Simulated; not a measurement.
# AsBH6O3: one molecule under many settings

Aim: run AsBH6O3 under a spread of inputs, and see what each costs and gives.

The runs use an electronic-structure code, Gaussian basis; the settings change from run to run.

## 1. The molecule

The structure was relaxed beforehand with PBE0-D4 in a triple-zeta def2 set.

11 atoms, charge 0, spin multiplicity 1.

Atoms are counted from 1 here; the program's logs count them from 0.

Bond lengths: O1–B2 1.366 Å, O1–H6 0.957 Å, B2–O3 1.363 Å, B2–O4 1.374 Å, O3–H7 0.959 Å, O4–H8 0.957 Å, As5–H9 1.517 Å, As5–H10 1.520 Å, As5–H11 1.524 Å. Angles: B2–O1–H6 115.3°, O1–B2–O3 116.2°, O1–B2–O4 125.6°, O3–B2–O4 118.2°, B2–O3–H7 111.5°, B2–O4–H8 115.9°, H9–As5–H10 92.6°, H9–As5–H11 92.8°, H10–As5–H11 92.2°.

As a file:

```xyz
11

O    -1.5077   -0.0217    1.1090
B    -0.4812   -0.9028    0.9169
O     0.7528   -0.4849    1.3169
O    -0.5963   -2.1586    0.3709
As    0.7013    1.3551   -1.5328
H    -2.3637   -0.3182    0.8011
H     1.4204   -1.1542    1.1534
H    -1.4730   -2.4086    0.0791
H     0.4729    2.3594   -0.4189
H     2.1816    1.2305   -1.2109
H     0.9580    2.4468   -2.5643
```

## 2. r2SCAN/6-31G

This run has atoms shaken by 0.03 Å.

Input file in.yaml:

```yaml
crystal:
  periodic: [false, false, false]
  atoms:
    - {symbol: O, position_ang: [-1.504778, 0.012838, 1.107602]}
    - {symbol: B, position_ang: [-0.487883, -0.945727, 0.935358]}
    - {symbol: O, position_ang: [0.749457, -0.466984, 1.287593]}
    - {symbol: O, position_ang: [-0.578162, -2.128158, 0.375492]}
    - {symbol: As, position_ang: [0.688141, 1.323496, -1.514880]}
    - {symbol: H, position_ang: [-2.370760, -0.294035, 0.782698]}
    - {symbol: H, position_ang: [1.440140, -1.193959, 1.135579]}
    - {symbol: H, position_ang: [-1.457693, -2.426834, 0.078222]}
    - {symbol: H, position_ang: [0.456389, 2.369614, -0.449925]}
    - {symbol: H, position_ang: [2.223953, 1.189492, -1.171497]}
    - {symbol: H, position_ang: [0.928628, 2.425889, -2.575421]}
basis:
  gaussian: {orbitals: 6-31G}
hamiltonian: {xc: {name: r2SCAN}}
```

The run is started by

```bash
$ dft run in.yaml --threads 4 --pin off --events-out ev --progress --plain --max-ram 10444MiB
```

Output:

```text
Functional definition: r2SCAN
  name "r2SCAN"
  cite "Furness, Kaplan, Ning, Perdew & Sun, J. Phys. Chem. Lett. 11, 8208 (2020) doi:10.1021/acs.jpclett.0c02405"
  cite "Furness, Kaplan, Ning, Perdew & Sun, J. Phys. Chem. Lett. 11, 9248 (2020) doi:10.1021/acs.jpclett.0c03077"
  parent r2scan
  parameter k0 = 0.174
  parameter k1 = 0.065
  parameter a1 = 4.9479
  exchange = r2scan_x(k0 = k0, k1 = k1, a1 = a1)
  correlation = r2scan_c
1083 factors; their error is unknown
mean field evaluation 1: about -67733.5357 eV, gradient 7.4e1 eV
mean field evaluation 2: about -67718.0224 eV, gradient 1.2e2 eV
mean field evaluation 4: about -67743.0500 eV, gradient 6.0e0 eV
mean field evaluation 8: about -67743.1150 eV, gradient 9.2e-2 eV
mean field evaluation 16: about -67743.0059 eV, gradient 1.3e-5 eV
mean field -67743.00591100 eV, -2489.5095493705 hartree, gradient 1.3e-5 eV, S^2 0.000000; 0 other end points of the search recorded, 0 dependent functions left out
reference -67743.00592028 eV, -2489.5095497115 hartree; 34, 34 occupied and 43, 43 virtual orbitals, 1083 factors
Total energy: -67743.00592028 eV, -2489.5095497115 hartree
```

Run time: 1.6 s. Hardware: 4 threads of Arm Neoverse V1, shared host.

## 3. r2SCANh/aug-pcseg-2

Set apart from the defaults: atoms shaken by 0.15 Å, density fitting with def2-universal-jkfit, a point charge of 0.50 e beside it, the search for lower states set to full.

Input file in.yaml:

```yaml
crystal:
  periodic: [false, false, false]
  atoms:
    - {symbol: O, position_ang: [-1.512357, 0.080826, 1.095958]}
    - {symbol: B, position_ang: [-0.272439, -0.850095, 0.765898]}
    - {symbol: O, position_ang: [0.941516, -0.373074, 1.302231]}
    - {symbol: O, position_ang: [-0.768947, -2.243149, 0.575159]}
    - {symbol: As, position_ang: [0.844457, 1.699169, -1.410607]}
    - {symbol: H, position_ang: [-2.562463, -0.188801, 0.892978]}
    - {symbol: H, position_ang: [1.462411, -0.941201, 0.824435]}
    - {symbol: H, position_ang: [-1.761010, -2.151044, -0.047286]}
    - {symbol: H, position_ang: [0.383572, 2.222102, -0.343971]}
    - {symbol: H, position_ang: [1.898034, 1.332913, -1.256926]}
    - {symbol: H, position_ang: [1.183706, 2.465636, -2.763484]}
basis:
  gaussian: {orbitals: aug-pcseg-2, fitting: {mean_field: def2-universal-jkfit}, point_charges: [{charge: 0.50, position_ang: [5.275, 0.303, -0.154]}]}
hamiltonian: {xc: {name: r2SCANh}}
scf: {lower_state_search: full}
output: {forces: true}
```

Launched as before.

Output, shortened:

```text
Functional definition: r2SCANh
  name "r2SCANh"
  cite "Bursch, Neugebauer, Ehlert & Grimme, J. Chem. Phys. 156, 134105 (2022) doi:10.1063/5.0086040"
  cite "Furness, Kaplan, Ning, Perdew & Sun, J. Phys. Chem. Lett. 11, 8208 (2020) doi:10.1021/acs.jpclett.0c02405"
  cite "Furness, Kaplan, Ning, Perdew & Sun, J. Phys. Chem. Lett. 11, 9248 (2020) doi:10.1021/acs.jpclett.0c03077"
  parent r2scan
[...]
680 factors; integrals over basis functions are off by at most 1.3e0 eV
[...]
mean field -67752.93497270 eV, -2489.8744356579 hartree, gradient 7.1e-5 eV, S^2 0.000000; 0 other end points of the search recorded, 0 dependent functions left out
[...]
reference -67752.93499958 eV, -2489.8744366458 hartree; 34, 34 occupied and 347, 347 virtual orbitals, 680 factors
Total energy: -67752.93499958 eV, -2489.8744366458 hartree
[...]
Atom 1 at    -0.272439    -0.850095     0.765898 Å, force    -6.505348     0.157959     3.230523 eV/Å
Atom 2 at     0.941516    -0.373074     1.302231 Å, force    -4.035312     0.467955    -0.679662 eV/Å
Atom 3 at    -0.768947    -2.243149     0.575159 Å, force    -1.986853     3.241918    -3.326337 eV/Å
Atom 4 at     0.844457     1.699169    -1.410607 Å, force   -14.657950     1.339671   -10.625400 eV/Å
Atom 5 at    -2.562463    -0.188801     0.892978 Å, force     4.971425     0.600427     0.656999 eV/Å
Atom 6 at     1.462411    -0.941201     0.824435 Å, force     3.241919    -2.103089    -1.257946 eV/Å
Atom 7 at    -1.761010    -2.151044    -0.047286 Å, force     4.855629    -0.336103     3.061648 eV/Å
Atom 8 at     0.383572     2.222102    -0.343971 Å, force    -2.139521     4.111701     5.755630 eV/Å
Atom 9 at     1.898034     1.332913    -1.256926 Å, force    17.402134    -5.753668     3.157831 eV/Å
Atom 10 at     1.183706     2.465636    -2.763484 Å, force    -0.635222     0.196211     1.788950 eV/Å
Dipole moment:    -0.227765    -0.082832    -0.421451 e Å
```

Wall time 14 s (4 threads of Arm Neoverse V1, shared host); peak memory 1.1 GiB.

Largest force 18.599 eV/Å, dipole 2.34 D.

## 4. BLYP/def2-mTZVPP

This run has multiplicity 3.

Input file in.yaml:

```yaml
crystal:
  periodic: [false, false, false]
  atoms:
    - {symbol: O, position_ang: [-1.507700, -0.021691, 1.109019]}
    - {symbol: B, position_ang: [-0.481171, -0.902765, 0.916854]}
    - {symbol: O, position_ang: [0.752849, -0.484854, 1.316937]}
    - {symbol: O, position_ang: [-0.596261, -2.158622, 0.370868]}
    - {symbol: As, position_ang: [0.701317, 1.355094, -1.532782]}
    - {symbol: H, position_ang: [-2.363661, -0.318182, 0.801143]}
    - {symbol: H, position_ang: [1.420374, -1.154203, 1.153443]}
    - {symbol: H, position_ang: [-1.473035, -2.408585, 0.079105]}
    - {symbol: H, position_ang: [0.472933, 2.359427, -0.418887]}
    - {symbol: H, position_ang: [2.181567, 1.230541, -1.210872]}
    - {symbol: H, position_ang: [0.957988, 2.446841, -2.564329]}
basis:
  gaussian: {orbitals: def2-mTZVPP}
magnetization: {spin_polarized: true, initial_magnetization: 2}
hamiltonian: {xc: {name: BLYP}}
output: {forces: true}
```

Launched as before.

Output, shortened:

```text
Functional definition: BLYP
  name "BLYP"
  cite "Becke, Phys. Rev. A 38, 3098 (1988) doi:10.1103/PhysRevA.38.3098"
  cite "Lee, Yang & Parr, Phys. Rev. B 37, 785 (1988) doi:10.1103/PhysRevB.37.785"
[...]
1333 factors; their error is unknown
[...]
mean field -67756.88188055 eV, -2490.0194818460 hartree, gradient 8.4e-8 eV, S^2 2.002501; 10 other end points of the search recorded, 0 dependent functions left out
[...]
reference -67756.88226202 eV, -2490.0194958647 hartree; 35, 33 occupied and 122, 124 virtual orbitals, 1333 factors
Total energy: -67756.88226202 eV, -2490.0194958647 hartree
Atom 0 at    -1.507700    -0.021691     1.109019 Å, force     0.110128     0.889671     0.337778 eV/Å
Atom 1 at    -0.481171    -0.902765     0.916854 Å, force    -0.051771    -0.222944    -0.272037 eV/Å
Atom 2 at     0.752849    -0.484854     1.316937 Å, force     0.268334     0.800646     0.651442 eV/Å
Atom 3 at    -0.596261    -2.158622     0.370868 Å, force     0.752237    -0.439097     0.039455 eV/Å
Atom 4 at     0.701317     1.355094    -1.532782 Å, force    -1.569667    -0.081726     1.887938 eV/Å
Atom 5 at    -2.363661    -0.318182     0.801143 Å, force    -0.794292    -0.320293    -0.232380 eV/Å
Atom 6 at     1.420374    -1.154203     1.153443 Å, force     0.601306    -0.582309    -0.152241 eV/Å
Atom 7 at    -1.473035    -2.408585     0.079105 Å, force    -0.868955    -0.254708    -0.241535 eV/Å
Atom 8 at     0.472933     2.359427    -0.418887 Å, force    -0.707226    -0.530346     0.325072 eV/Å
Atom 9 at     2.181567     1.230541    -1.210872 Å, force     1.591117    -0.487697    -0.207594 eV/Å
Atom 10 at     0.957988     2.446841    -2.564329 Å, force     0.668789     1.228802    -2.135899 eV/Å
Dipole moment:    -0.147078    -0.004521    -0.452642 e Å
```

Wall time 24 s (4 threads of Arm Neoverse V1, shared host); peak memory 0.45 GiB.

Largest force 2.553 eV/Å, dipole 2.29 D, ⟨S²⟩ 2.003.

## 5. PBE-QIDH/cc-pVTZ-DK

Set apart from the defaults: relativity set to none, high accuracy.

in.yaml: that of step 4 with these lines changed.

```diff
@@ -15,5 +15,5 @@
 basis:
-  gaussian: {orbitals: def2-mTZVPP}
-magnetization: {spin_polarized: true, initial_magnetization: 2}
-hamiltonian: {xc: {name: BLYP}}
+  gaussian: {orbitals: cc-pVTZ-DK}
+hamiltonian: {xc: {name: PBE-QIDH}, pseudopotentials: {relativity: none}}
+accuracy: high
 output: {forces: true}
```

Same command.

Output, shortened:

```text
Functional definition: PBE-QIDH
  name "PBE-QIDH"
  cite "Brémond, Sancho-García, Pérez-Jiménez & Adamo, J. Chem. Phys. 141, 031101 (2014) doi:10.1063/1.4890314"
  cite "Perdew, Burke & Ernzerhof, Phys. Rev. Lett. 77, 3865 (1996) doi:10.1103/PhysRevLett.77.3865"
[...]
4370 factors; integrals over basis functions are off by at most 2.2e-8 eV
[...]
mean field -67307.30579668 eV, -2473.4978654975 hartree, gradient 1.7e-8 eV, S^2 0.000000; 0 other end points of the search recorded, 0 dependent functions left out
13 core orbitals not correlated: weight in the atoms' cores, before any rotation towards them, 0.999 or more for the frozen orbitals, at most 0.000 for the correlated occupied ones
reference -67307.30579807 eV, -2473.4978655488 hartree; 21, 21 occupied and 213, 213 virtual orbitals, 4370 factors
second order -32.02548648 eV of doubles, -0.00000000 eV of singles
[...]
WARN: the results are in doubt because the basis set is contracted for relativity, which is off
[...]
Atom 1 at    -0.481171    -0.902765     0.916854 Å, force     0.014144    -0.005302    -0.133529 eV/Å
Atom 2 at     0.752849    -0.484854     1.316937 Å, force     0.080649    -0.207103    -0.100066 eV/Å
Atom 3 at    -0.596261    -2.158622     0.370868 Å, force    -0.252625     0.074104    -0.030590 eV/Å
Atom 4 at     0.701317     1.355094    -1.532782 Å, force     2.402867     2.678287     1.187346 eV/Å
Atom 5 at    -2.363661    -0.318182     0.801143 Å, force     0.315798     0.067343     0.077461 eV/Å
Atom 6 at     1.420374    -1.154203     1.153443 Å, force    -0.259348     0.206312     0.037006 eV/Å
Atom 7 at    -1.473035    -2.408585     0.079105 Å, force     0.297388     0.132950     0.113837 eV/Å
Atom 8 at     0.472933     2.359427    -0.418887 Å, force     0.661220    -1.724787    -2.224513 eV/Å
Atom 9 at     2.181567     1.230541    -1.210872 Å, force    -2.828506     0.410873    -0.509193 eV/Å
Atom 10 at     0.957988     2.446841    -2.564329 Å, force    -0.302873    -1.455039     1.666262 eV/Å
Dipole moment:    -0.340848    -0.354522    -0.192444 e Å
In doubt: the basis set is contracted for relativity, which is off
```

Wall time 64 s (4 threads of Arm Neoverse V1, shared host); peak memory 1.9 GiB.

Largest force 3.789 eV/Å, dipole 2.54 D. The log holds a warning on this run.

## 6. B2PLYP/def2-mTZVPP

This run has atoms shaken by 0.15 Å, relativity set to scalar.

Input file in.yaml:

```yaml
crystal:
  periodic: [false, false, false]
  atoms:
    - {symbol: O, position_ang: [-1.628715, 0.006693, 1.115007]}
    - {symbol: B, position_ang: [-0.537275, -0.828540, 0.891597]}
    - {symbol: O, position_ang: [0.509688, -0.599574, 1.323580]}
    - {symbol: O, position_ang: [-0.600169, -1.914027, 0.395412]}
    - {symbol: As, position_ang: [0.713040, 1.273935, -1.496184]}
    - {symbol: H, position_ang: [-2.139259, -0.513193, 0.727784]}
    - {symbol: H, position_ang: [1.422371, -1.204761, 1.099041]}
    - {symbol: H, position_ang: [-1.243517, -2.645149, 0.082860]}
    - {symbol: H, position_ang: [0.533533, 2.131999, -0.508667]}
    - {symbol: H, position_ang: [1.887473, 1.247406, -1.227376]}
    - {symbol: H, position_ang: [0.802451, 2.443971, -2.383640]}
basis:
  gaussian: {orbitals: def2-mTZVPP}
hamiltonian: {xc: {name: B2PLYP}, pseudopotentials: {relativity: scalar}}
output: {forces: true}
```

Same command.

Output, shortened:

```text
Functional definition: B2PLYP
  name "B2PLYP"
  cite "Grimme, J. Chem. Phys. 124, 034108 (2006) doi:10.1063/1.2148954"
  cite "Becke, Phys. Rev. A 38, 3098 (1988) doi:10.1103/PhysRevA.38.3098"
  cite "Lee, Yang & Parr, Phys. Rev. B 37, 785 (1988) doi:10.1103/PhysRevB.37.785"
[...]
1484 factors; integrals over basis functions are off by at most 1.1e-3 eV
[...]
mean field -68265.80256919 eV, -2508.7219721948 hartree, gradient 7.7e-6 eV, S^2 0.000000; 0 other end points of the search recorded, 0 dependent functions left out
13 core orbitals not correlated: weight in the atoms' cores, before any rotation towards them, 1.000 or more for the frozen orbitals, at most 0.000 for the correlated occupied ones
reference -68265.80273530 eV, -2508.7219782992 hartree; 21, 21 occupied and 123, 123 virtual orbitals, 1484 factors
second order -31.35074667 eV of doubles, -0.00000000 eV of singles
[...]
Atom 1 at    -0.537275    -0.828540     0.891597 Å, force   -11.688651     5.692334    -0.005650 eV/Å
Atom 2 at     0.509688    -0.599574     1.323580 Å, force    20.335689     4.039786     6.356253 eV/Å
Atom 3 at    -0.600169    -1.914027     0.395412 Å, force    -3.688308   -15.354743    -7.681667 eV/Å
Atom 4 at     0.713040     1.273935    -1.496184 Å, force   -10.731973    -3.012742    -5.767703 eV/Å
Atom 5 at    -2.139259    -0.513193     0.727784 Å, force    -8.934067    -6.226668    -5.259835 eV/Å
Atom 6 at     1.422371    -1.204761     1.099041 Å, force    -4.627254     2.561273     0.968355 eV/Å
Atom 7 at    -1.243517    -2.645149     0.082860 Å, force     1.333365     2.804686     0.912355 eV/Å
Atom 8 at     0.533533     2.131999    -0.508667 Å, force    -1.294492     3.225026     4.348193 eV/Å
Atom 9 at     1.887473     1.247406    -1.227376 Å, force    11.828900    -0.531323     2.221693 eV/Å
Atom 10 at     0.802451     2.443971    -2.383640 Å, force     0.205671     0.360537    -0.831679 eV/Å
Dipole moment:     0.180367    -0.616884    -0.273076 e Å
```

It took 9 s on 4 threads of Arm Neoverse V1, shared host; peak memory 0.58 GiB.

Largest force 21.686 eV/Å, dipole 3.35 D.

(Part 1 of 2 ends here.)
